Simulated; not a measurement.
# ThGe: a line through a two-coordinate scan

Aim: follow the energy of ThGe (Fm-3m, No. 225; 2 atoms in the cell) along one coordinate, amplitude of mode 4 (160 cm⁻¹), with the other held at normal strain along x = 0.00 %.

Program: an electronic-structure code. Level of theory: DFT PBEsol, scalar-relativistic, plane waves, PAW. These are calculated values, not measurements.

## Step 1: The starting structure

Symmetry: Fm-3m, No. 225, cubic system. Conventional cell: a = 6.013 Å, b = 6.013 Å, c = 6.013 Å, α = 90.00°, β = 90.00°, γ = 90.00°. Around Th (site symmetry m-3m) lie 6 Ge at 3.01 Å. Ge (site symmetry m-3m) is surrounded by 6 Th at 3.01 Å.

Coordinates:

```
CELL_PARAMETERS angstrom
0.00000 3.00656 3.00656
3.00656 0.00000 3.00656
3.00656 3.00656 0.00000
ATOMIC_POSITIONS crystal
Th 0.50000 0.50000 0.50000
Ge 0.00000 0.00000 0.00000
```

This cell was relaxed beforehand with the same method: volume 27.18 Å³/atom, gap on the mesh none (metal).

## Step 2: The scan

The energy is mapped over a normal mode and a strain (zone-centre modes of the cell shown) (x along [1 0 0], y along [0 1 0], z along [0 0 1] of the conventional cell).

- amplitude of mode 4 (160 cm⁻¹), largest displacement in the unstrained cell: 11 values from −0.259 to 0.259 Å
- normal strain along x: 7 values from −7.00 to 7.00 %

Nothing else is relaxed (the pattern is fixed in fractional coordinates). Energies count from the relaxed high-symmetry cell. Points are written as (first, second).

The modes come from a phonon run on the reference cell, made beforehand.

The patterns, per unit of each coordinate (Å):

```tsv
atom	x1	y1	z1
Th1	-0.313	0.000	0.000
Ge2	1.000	0.000	0.000
```

## Step 3: The run at (−0.259 Å, 0.00 %)

The input, input.yaml:

```yaml
crystal:
  lattice:
    - [0.0, 3.006562314, 3.006562314]
    - [3.006562314, 0.0, 3.006562314]
    - [3.006562314, 3.006562314, 0.0]
  atoms:
    - { symbol: Th, position: [0.4865179153, 0.5134820847, 0.5134820847] }
    - { symbol: Ge, position: [0.0430724484, -0.0430724484, -0.0430724484] }
basis:
  ecutwfc: 420
kpoints:
  mp_grid: { grid: [14, 14, 14] }
hamiltonian:
  xc: pbesol
scf:
  occupations: { method: gaussian, width: 0.15 }
output:
  forces: true
  stress: true
  eigenvalues: true
```

Launch:

```
$ dft run input.yaml --threads 2 --pin off --max-ram 5120MiB --backend cpu --events-out ev --progress --plain --runs-dir out
```

Log, shortened:

```text
Warning: RAYON_NUM_THREADS=2 ignored (pool sized by the plan → 2); use --threads N
[...]
Pseudopotentials: kind: paw
Pseudopotential: Th, paw, valence charge 12, recommended cutoff 420 eV (normal), Th.paw
Pseudopotential: Ge, paw, valence charge 14, recommended cutoff 420 eV (normal), Ge.paw
Functional definition: PBEsol
[...]
Crystal: 2 atoms, lattice volume = 54.355 Å³
Basis set: ecut = 420 eV, 1067 PW (Γ), exchange–correlation on 60×60×60 points (8 copies of the dense FFT grid, shifted against one another)
Bands: 17, of which v1, the nominal top of the filled ones, is band 13 counted from 1 (12 counted from 0)
Symmetry: 8 space group operations
Space group: I4mm (ITA 107), of the structure as read, at distance tolerance 3.8e-5 Å
k-points: 244 of 2744 (time reversal used)
[...]
SCF iter   1: F=—  HF=-17310.783360 eV  |F-HF|=—  |Δ(HF+E_count)|=         —  Δρ=2.36e-3  dr2=2.11e-3  ethr=1.77e-3  ⟨swp⟩=4.0  Hψ=16851  notcnv=0
[...]
SCF iter   6: F=-17310.782497 eV  HF=-17310.782497 eV  |F-HF|=1.18e-9  |Δ(HF+E_count)|=   2.48e-7  Δρ=1.10e-5  dr2=5.89e-8  ethr=3.85e-10  ⟨swp⟩=6.6  Hψ=19588  notcnv=0
[...]
SCF converged after 6 iterations
Free energy (F): -17310.782497 eV
[...]
E sigma→0 (E₀):  -17310.779846 eV
Entropy (-TS):   -0.005302 eV (-2.651 meV/atom)
Fermi energy:    12.309207 eV
[...]
--- Forces (eV/Å), atoms counted from 1 ---
  atom   1  Th    -2.47063132     0.00000000     0.00000000
  atom   2  Ge     2.47065172     0.00000000     0.00000000
[...]
--- Stress (GPa, compression-positive) ---
       11.682031       0.000000       0.000000
        0.000000      -1.250241       0.000000
        0.000000       0.000000      -1.250241
  P = ⅓ Tr σ = 3.0605 GPa (30.605 kbar)
--- Band table (eV; the first three rows and the last of 244) ---
  k-point 0: bands = ["-27.1404", "-11.0880", "-11.0360", "-11.0305", "-11.0305", "-11.0067", "-4.8802", "-4.7853", "-4.7853", "3.3374", "11.8960", "11.8960", "12.0772", "13.1545", "13.4746", "13.4746", "13.8349"]
[...]
```

Run time: 9.9 s. Hardware: 2 threads of Arm Neoverse V1, shared host; peak memory 0.53 GiB.

On the map this point reads 359 meV.

## Step 4: The run at (−0.207 Å, 0.00 %)

input.yaml, as its differences from that of step 3:

```diff
@@ -6,4 +6,4 @@
   atoms:
-    - { symbol: Th, position: [0.4865179153, 0.5134820847, 0.5134820847] }
-    - { symbol: Ge, position: [0.0430724484, -0.0430724484, -0.0430724484] }
+    - { symbol: Th, position: [0.4892143322, 0.5107856678, 0.5107856678] }
+    - { symbol: Ge, position: [0.0344579587, -0.0344579587, -0.0344579587] }
 basis:
```

Launch:

```
$ dft run input.yaml --threads 2 --pin off --max-ram 5120MiB --backend cpu --events-out ev --progress --plain --runs-dir out
```

Log, shortened:

```text
Warning: RAYON_NUM_THREADS=2 ignored (pool sized by the plan → 2); use --threads N
[...]
[... 4 set-up lines as earlier in the session ...]
[...]
Crystal: 2 atoms, lattice volume = 54.355 Å³
Basis set: ecut = 420 eV, 1067 PW (Γ), exchange–correlation on 60×60×60 points (8 copies of the dense FFT grid, shifted against one another)
Bands: 17, of which v1, the nominal top of the filled ones, is band 13 counted from 1 (12 counted from 0)
[... 2 set-up lines as earlier in the session ...]
k-points: 244 of 2744 (time reversal used)
[...]
SCF iter   1: F=—  HF=-17310.926872 eV  |F-HF|=—  |Δ(HF+E_count)|=         —  Δρ=2.24e-3  dr2=1.81e-3  ethr=1.77e-3  ⟨swp⟩=4.0  Hψ=16831  notcnv=0
[...]
SCF iter   6: F=-17310.926089 eV  HF=-17310.926089 eV  |F-HF|=2.43e-9  |Δ(HF+E_count)|=   2.75e-7  Δρ=1.09e-5  dr2=5.82e-8  ethr=3.85e-10  ⟨swp⟩=6.4  Hψ=19255  notcnv=0
[...]
SCF converged after 6 iterations
Free energy (F): -17310.926089 eV
[...]
E sigma→0 (E₀):  -17310.923429 eV
Entropy (-TS):   -0.005320 eV (-2.660 meV/atom)
Fermi energy:    12.294430 eV
[...]
--- Forces (eV/Å), atoms counted from 1 ---
  atom   1  Th    -1.77484699     0.00000000     0.00000000
  atom   2  Ge     1.77486689     0.00000000     0.00000000
[...]
--- Stress (GPa, compression-positive) ---
        7.436157       0.000000       0.000000
        0.000000      -0.861799      -0.000000
        0.000000      -0.000000      -0.861799
  P = ⅓ Tr σ = 1.9042 GPa (19.042 kbar)
--- Band table (eV; the first three rows and the last of 244) ---
  k-point 0: bands = ["-27.1501", "-11.0608", "-11.0302", "-11.0137", "-11.0137", "-11.0000", "-4.8530", "-4.7948", "-4.7948", "3.3245", "12.0362", "12.0362", "12.1670", "13.1483", "13.3830", "13.3830", "13.8322"]
[...]
```

It took 10 s on 2 threads of Arm Neoverse V1, shared host; peak memory 0.53 GiB.

On the map this point reads 216 meV.

## Step 5: Point (−0.155 Å, 0.00 %)

input.yaml, as its differences from that of step 4:

```diff
@@ -6,4 +6,4 @@
   atoms:
-    - { symbol: Th, position: [0.4892143322, 0.5107856678, 0.5107856678] }
-    - { symbol: Ge, position: [0.0344579587, -0.0344579587, -0.0344579587] }
+    - { symbol: Th, position: [0.4919107492, 0.5080892508, 0.5080892508] }
+    - { symbol: Ge, position: [0.025843469, -0.025843469, -0.025843469] }
 basis:
```

Launch:

```
$ dft run input.yaml --threads 2 --pin off --max-ram 5120MiB --backend cpu --events-out ev --progress --plain --runs-dir out
```

Log, shortened:

```text
Warning: RAYON_NUM_THREADS=2 ignored (pool sized by the plan → 2); use --threads N
[...]
[... 4 set-up lines as earlier in the session ...]
[...]
Crystal: 2 atoms, lattice volume = 54.355 Å³
Basis set: ecut = 420 eV, 1067 PW (Γ), exchange–correlation on 60×60×60 points (8 copies of the dense FFT grid, shifted against one another)
Bands: 17, of which v1, the nominal top of the filled ones, is band 13 counted from 1 (12 counted from 0)
[... 2 set-up lines as earlier in the session ...]
k-points: 244 of 2744 (time reversal used)
[...]
SCF iter   1: F=—  HF=-17311.027567 eV  |F-HF|=—  |Δ(HF+E_count)|=         —  Δρ=2.13e-3  dr2=1.67e-3  ethr=1.77e-3  ⟨swp⟩=4.0  Hψ=16806  notcnv=0
[...]
SCF iter   6: F=-17311.026813 eV  HF=-17311.026813 eV  |F-HF|=2.70e-9  |Δ(HF+E_count)|=   2.37e-7  Δρ=1.06e-5  dr2=5.62e-8  ethr=3.85e-10  ⟨swp⟩=6.1  Hψ=19009  notcnv=0
[...]
SCF converged after 6 iterations
Free energy (F): -17311.026813 eV
[...]
E sigma→0 (E₀):  -17311.023921 eV
Entropy (-TS):   -0.005784 eV (-2.892 meV/atom)
Fermi energy:    12.275798 eV
[...]
--- Forces (eV/Å), atoms counted from 1 ---
  atom   1  Th    -1.20638297     0.00000000     0.00000000
  atom   2  Ge     1.20639872     0.00000000     0.00000000
[...]
--- Stress (GPa, compression-positive) ---
        4.177856       0.000000       0.000000
        0.000000      -0.517437       0.000000
        0.000000       0.000000      -0.517437
  P = ⅓ Tr σ = 1.0477 GPa (10.477 kbar)
--- Band table (eV; the first three rows and the last of 244) ---
  k-point 0: bands = ["-27.1582", "-11.0453", "-11.0295", "-11.0055", "-11.0055", "-10.9987", "-4.8339", "-4.8020", "-4.8020", "3.3142", "12.1612", "12.1612", "12.2460", "13.1447", "13.2954", "13.2954", "13.8295"]
[...]
```

Wall time 10 s (2 threads of Arm Neoverse V1, shared host); peak memory 0.53 GiB.

That is 115 meV from the zero.

## Step 6: Point (−0.104 Å, 0.00 %)

input.yaml, as its differences from that of step 5:

```diff
@@ -6,4 +6,4 @@
   atoms:
-    - { symbol: Th, position: [0.4919107492, 0.5080892508, 0.5080892508] }
-    - { symbol: Ge, position: [0.025843469, -0.025843469, -0.025843469] }
+    - { symbol: Th, position: [0.4946071661, 0.5053928339, 0.5053928339] }
+    - { symbol: Ge, position: [0.0172289793, -0.0172289793, -0.0172289793] }
 basis:
```

Launch:

```
$ dft run input.yaml --threads 2 --pin off --max-ram 5120MiB --backend cpu --events-out ev --progress --plain --runs-dir out
```

Log, shortened:

```text
Warning: RAYON_NUM_THREADS=2 ignored (pool sized by the plan → 2); use --threads N
[...]
[... 4 set-up lines as earlier in the session ...]
[...]
Crystal: 2 atoms, lattice volume = 54.355 Å³
Basis set: ecut = 420 eV, 1067 PW (Γ), exchange–correlation on 60×60×60 points (8 copies of the dense FFT grid, shifted against one another)
Bands: 17, of which v1, the nominal top of the filled ones, is band 13 counted from 1 (12 counted from 0)
[... 2 set-up lines as earlier in the session ...]
k-points: 244 of 2744 (time reversal used)
[...]
SCF iter   1: F=—  HF=-17311.093418 eV  |F-HF|=—  |Δ(HF+E_count)|=         —  Δρ=2.01e-3  dr2=1.64e-3  ethr=1.77e-3  ⟨swp⟩=4.0  Hψ=16796  notcnv=0
[...]
SCF iter   6: F=-17311.092638 eV  HF=-17311.092638 eV  |F-HF|=1.78e-9  |Δ(HF+E_count)|=   2.41e-7  Δρ=9.99e-6  dr2=5.25e-8  ethr=3.85e-10  ⟨swp⟩=5.9  Hψ=18933  notcnv=0
[...]
SCF converged after 6 iterations
Free energy (F): -17311.092638 eV
[...]
E sigma→0 (E₀):  -17311.089174 eV
Entropy (-TS):   -0.006928 eV (-3.464 meV/atom)
Fermi energy:    12.251310 eV
[...]
--- Forces (eV/Å), atoms counted from 1 ---
  atom   1  Th    -0.74489409     0.00000000     0.00000000
  atom   2  Ge     0.74490525     0.00000000     0.00000000
[...]
--- Stress (GPa, compression-positive) ---
        1.859644       0.000000       0.000000
        0.000000      -0.243182       0.000000
        0.000000       0.000000      -0.243182
  P = ⅓ Tr σ = 0.4578 GPa (4.578 kbar)
--- Band table (eV; the first three rows and the last of 244) ---
  k-point 0: bands = ["-27.1645", "-11.0388", "-11.0324", "-11.0036", "-11.0036", "-11.0010", "-4.8213", "-4.8072", "-4.8072", "3.3061", "12.2640", "12.2640", "12.3077", "13.1429", "13.2185", "13.2185", "13.8272"]
[...]
```

Run time: 11 s. Hardware: 2 threads of Arm Neoverse V1, shared host; peak memory 0.53 GiB.

On the map this point reads 49 meV.

## Step 7: Point (−0.052 Å, 0.00 %)

input.yaml, as its differences from that of step 6:

```diff
@@ -6,4 +6,4 @@
   atoms:
-    - { symbol: Th, position: [0.4946071661, 0.5053928339, 0.5053928339] }
-    - { symbol: Ge, position: [0.0172289793, -0.0172289793, -0.0172289793] }
+    - { symbol: Th, position: [0.4973035831, 0.5026964169, 0.5026964169] }
+    - { symbol: Ge, position: [0.0086144897, -0.0086144897, -0.0086144897] }
 basis:
```

Launch:

```
$ dft run input.yaml --threads 2 --pin off --max-ram 5120MiB --backend cpu --events-out ev --progress --plain --runs-dir out
```

Log, shortened:

```text
Warning: RAYON_NUM_THREADS=2 ignored (pool sized by the plan → 2); use --threads N
[...]
[... 4 set-up lines as earlier in the session ...]
[...]
Crystal: 2 atoms, lattice volume = 54.355 Å³
Basis set: ecut = 420 eV, 1067 PW (Γ), exchange–correlation on 60×60×60 points (8 copies of the dense FFT grid, shifted against one another)
Bands: 17, of which v1, the nominal top of the filled ones, is band 13 counted from 1 (12 counted from 0)
[... 2 set-up lines as earlier in the session ...]
k-points: 244 of 2744 (time reversal used)
[...]
SCF iter   1: F=—  HF=-17311.130625 eV  |F-HF|=—  |Δ(HF+E_count)|=         —  Δρ=1.94e-3  dr2=1.68e-3  ethr=1.77e-3  ⟨swp⟩=4.0  Hψ=16747  notcnv=0
[...]
SCF iter   6: F=-17311.129817 eV  HF=-17311.129817 eV  |F-HF|=1.89e-9  |Δ(HF+E_count)|=   1.43e-7  Δρ=9.28e-6  dr2=4.95e-8  ethr=3.85e-10  ⟨swp⟩=5.5  Hψ=18803  notcnv=0
[...]
SCF converged after 6 iterations
Free energy (F): -17311.129817 eV
[...]
E sigma→0 (E₀):  -17311.125977 eV
Entropy (-TS):   -0.007680 eV (-3.840 meV/atom)
Fermi energy:    12.228603 eV
[...]
--- Forces (eV/Å), atoms counted from 1 ---
  atom   1  Th    -0.35682596     0.00000000     0.00000000
  atom   2  Ge     0.35683148     0.00000000     0.00000000
[...]
--- Stress (GPa, compression-positive) ---
        0.465733       0.000000       0.000000
        0.000000      -0.063006       0.000000
        0.000000       0.000000      -0.063006
  P = ⅓ Tr σ = 0.1132 GPa (1.132 kbar)
--- Band table (eV; the first three rows and the last of 244) ---
  k-point 0: bands = ["-27.1687", "-11.0371", "-11.0355", "-11.0044", "-11.0044", "-11.0038", "-4.8142", "-4.8107", "-4.8107", "3.3009", "12.3345", "12.3345", "12.3468", "13.1422", "13.1629", "13.1629", "13.8254"]
[...]
```

It took 9.8 s on 2 threads of Arm Neoverse V1, shared host; peak memory 0.53 GiB.

Energy on the map's scale: 12 meV.

## Step 8: What came out

```
amplitude of mode 4 (160 cm⁻¹), largest displacement in the unstrained cell (Å)  step  energy (meV)  slope (meV per Å)  pressure (GPa)  largest force on an atom (eV/Å)
                                                                         −0.259     3           359              −3244            3.06                             2.47
                                                                         −0.207     4           216              −2330            1.90                             1.77
                                                                         −0.155     5           115              −1584            1.05                             1.21
                                                                         −0.104     6            49               −978            0.46                             0.74
                                                                         −0.052     7            12               −469            0.11                             0.36
                                                                          0.000     –             0                  0            0.00                             0.00
                                                                          0.052     –            12                469            0.11                             0.36
                                                                          0.104     –            49                978            0.46                             0.74
                                                                          0.155     –           115               1584            1.05                             1.21
                                                                          0.207     –           216               2330            1.90                             1.77
                                                                          0.259     –           359               3244            3.06                             2.47
```

Energies count from the relaxed high-symmetry cell. Rows without a step come from runs not printed here or follow by symmetry. Slopes come from the forces and the stress, not from differences of energies.

In words: Along the line the energy is lowest at 0.000 Å, 0 meV from the zero. The highest point, at −0.259 Å, lies 359 meV above the lowest. This is one cut through a surface in two coordinates; it holds the map's lowest point. Spin-orbit coupling is left out, which matters for the bands of Th.
